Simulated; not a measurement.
# Cd²⁺ in [Kr] 4d10: an all-electron calculation

Aim: the levels, the sizes of the orbitals and the parts of the energy of the cadmium ion Cd2+.

Method: scalar-relativistic Kohn-Sham, r2SCAN, spin-polarised, spherical densities, finite nucleus. Code: a radial shooting solver on a logarithmic mesh, Libxc functionals.

### 1 Starting point

* element: cadmium (Z = 48)
* charge: +2
* electrons: 46
* configuration: [Kr] 4d10
* nuclear rms radius: 4.6087 fm

The outer shells:

Cd²⁺
```
[Kr] core
4d [↑↓][↑↓][↑↓][↑↓][↑↓]
```

### 2 The run

Settings of this run:

```text
Z 48
configuration [Kr] 4d10
relativity scalar-relativistic
functional r2scan,r2scan
spin polarised
nucleus finite rms 4.6087 fm
c 137.035999084
```

What does the calculation give?

**Answer**, as computed:

| quantity | value |
| --- | --- |
| total energy | -5594.34951 hartree |
| exchange-correlation share of it | 2.76 % |
| −T/E | 1.0406 |
| highest occupied level | 4d, -30.750 eV |
| most extended occupied level | 4d up, <r> = 1.25 bohr |
| radius at density 0.001 e/bohr³ | 3.21 bohr |
| maxima of the radial density | 4 |
| ionisation energy, NIST | 37.47 (exp.) eV |

What this shows: 4 principal shells are occupied and 4 maxima appear in the radial density. Relativity lifts −T/E to 1.041. Minus the highest eigenvalue, 30.750 eV, is 82 % of the tabulated ionisation energy (37.47 eV); the potential of a semilocal functional falls off too fast, so its top eigenvalue is too shallow. 

**Sources of the measured values.**

From NIST: ionisation energy of Cd²⁺ 37.468 ± 0.006 eV.

Time and hardware: the run behind this needed 0.22 s of wall time on one thread (processor not recorded).
